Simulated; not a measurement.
## Molecular dynamics of Li$_{3}$Ti$_{4}$O$_{10}$, charge -1

Input:

```yaml
crystal:
  lattice:
    - [3.089121, -7.906559, 0.0]
    - [3.089121, 7.906559, 0.0]
    - [0.0, 0.0, 5.247143]
  atoms:
    - { symbol: Li, position: [0.296367, 0.407127, 0.640593] }
    - { symbol: Li, position: [0.407127, 0.296367, 0.140593] }
    - { symbol: Li, position: [0.592873, 0.703633, 0.140593] }
    - { symbol: Ti, position: [0.299037, 0.013536, 0.640259] }
    - { symbol: Ti, position: [0.013536, 0.299037, 0.140259] }
    - { symbol: Ti, position: [0.986464, 0.700963, 0.140259] }
    - { symbol: Ti, position: [0.700963, 0.986464, 0.640259] }
    - { symbol: O, position: [0.5, 0.0, 0.5655] }
    - { symbol: O, position: [0.274241, 0.407631, 0.025191] }
    - { symbol: O, position: [0.407631, 0.274241, 0.525191] }
    - { symbol: O, position: [0.758844, 0.009431, 0.988593] }
    - { symbol: O, position: [0.009431, 0.758844, 0.488593] }
    - { symbol: O, position: [0.990569, 0.241156, 0.488593] }
    - { symbol: O, position: [0.241156, 0.990569, 0.988593] }
    - { symbol: O, position: [0.725759, 0.592369, 0.025191] }
    - { symbol: O, position: [0.592369, 0.725759, 0.525191] }
    - { symbol: O, position: [0.0, 0.5, 0.0655] }
total_charge: -1
basis:
  ecutwfc: 420.0
kpoints:
  mp_grid: { grid: [2, 2, 2] }
hamiltonian:
  xc: pbesol
scf:
  occupations: { method: fermi_dirac, width: 0.05 }
  lower_state_search: "off"
md:
  timestep: 1
  n_steps: 100
  ensemble: nvt_langevin
  temperature: 1500.0
  initial_velocities: maxwell_boltzmann
  seed: 788259
  friction: 0.01
```

Command:

```bash
$ dft run input.yaml --threads 1 --pin off --max-ram 3072MiB --backend cpu --events-out ev --progress --plain --runs-dir out
```

It starts from an unrelaxed structure (largest force component 1.88 eV/Å).

Output, in part (step lines):

```
md step     0: t =     0.00 fs  T =  1411.8 K  F+E_penalty+E_count = -16129.30327338 eV  E_kin = 3.102240 eV  (15 SCF iters)
md step     1: t =     1.00 fs  T =  1422.5 K  F+E_penalty+E_count = -16129.27141104 eV  E_kin = 3.125844 eV  (11 SCF iters)
md step     2: t =     2.00 fs  T =  1436.0 K  F+E_penalty+E_count = -16129.21293973 eV  E_kin = 3.155490 eV  (11 SCF iters)
md step     3: t =     3.00 fs  T =  1349.9 K  F+E_penalty+E_count = -16129.13284743 eV  E_kin = 2.966310 eV  (11 SCF iters)
md step     4: t =     4.00 fs  T =  1346.6 K  F+E_penalty+E_count = -16129.03856552 eV  E_kin = 2.958961 eV  (11 SCF iters)
md step     5: t =     5.00 fs  T =  1250.6 K  F+E_penalty+E_count = -16128.93100397 eV  E_kin = 2.748029 eV  (8 SCF iters)
md step     6: t =     6.00 fs  T =  1075.8 K  F+E_penalty+E_count = -16128.81214226 eV  E_kin = 2.364014 eV  (8 SCF iters)
md step     7: t =     7.00 fs  T =  1087.7 K  F+E_penalty+E_count = -16128.68149383 eV  E_kin = 2.390125 eV  (8 SCF iters)
[... lines left out ...]
md step   100: t =   100.00 fs  T =  1484.5 K  F+E_penalty+E_count = -16126.91685645 eV  E_kin = 3.262096 eV  (12 SCF iters)
```

The steps, from the saved trajectory:

```
time (fs)  T (K)  potential energy less start (eV)
      0.0   1412                             0.000
      3.0   1350                             0.170
      6.0   1076                             0.491
      9.0    989                             0.897
     12.0    812                             1.254
     15.0    872                             1.466
     18.0    773                             1.637
     21.0    678                             1.790
     24.0    709                             1.833
     27.0    911                             1.756
     30.0    938                             1.634
     33.0    965                             1.503
     36.0   1068                             1.412
     39.0   1103                             1.470
     42.0    948                             1.720
     45.0    908                             1.996
     48.0    960                             2.157
     51.0   1040                             2.165
     54.0   1101                             2.081
     57.0   1095                             2.029
     60.0   1166                             2.032
     63.0   1212                             2.024
     66.0   1277                             1.900
     69.0   1305                             1.774
     72.0   1298                             1.700
     75.0   1349                             1.582
     78.0   1340                             1.505
     81.0   1388                             1.577
     84.0   1429                             1.833
     87.0   1347                             2.151
     90.0   1387                             2.305
     93.0   1504                             2.310
     96.0   1450                             2.303
     99.0   1421                             2.348
```

The run went to its last step. The mean temperature of the second half is 13 % below the set value. A run of 0.1 ps of so small a system gives no equilibrium averages. Limits of this set-up: coarse k mesh, charged cell in a uniform background, uncorrected.

Mean squared displacements from the first frame to the last, about the centre of mass: Li 0.41 Å², Ti 0.07 Å², O 0.22 Å².

Last frame:

```xyz
17
Lattice="3.0891 -7.9066 0.0000 3.0891 7.9066 0.0000 0.0000 0.0000 5.2471" Properties=species:S:1:pos:R:3
Li 3.074 0.512 3.722
Li 2.484 -0.725 0.625
Li 4.684 0.750 1.178
Ti 1.242 -2.136 3.131
Ti 1.104 2.215 0.889
Ti 5.200 -2.147 0.463
Ti 5.571 2.392 3.548
O 2.152 -3.863 3.088
O 2.029 0.935 0.249
O 2.666 -1.069 2.742
O 2.463 -5.739 5.559
O 3.117 5.923 1.995
O 4.014 -6.001 2.615
O 3.580 6.441 4.753
O 4.147 -0.783 -0.021
O 4.643 1.141 3.031
O 1.487 4.015 0.466
```

Run time: 13 min on 1 thread of Intel(R) Xeon(R) Platinum 8259CL CPU @ 2.50GHz (Skylake/Cascade Lake), with other jobs on the host, peak memory 0.74 GiB.
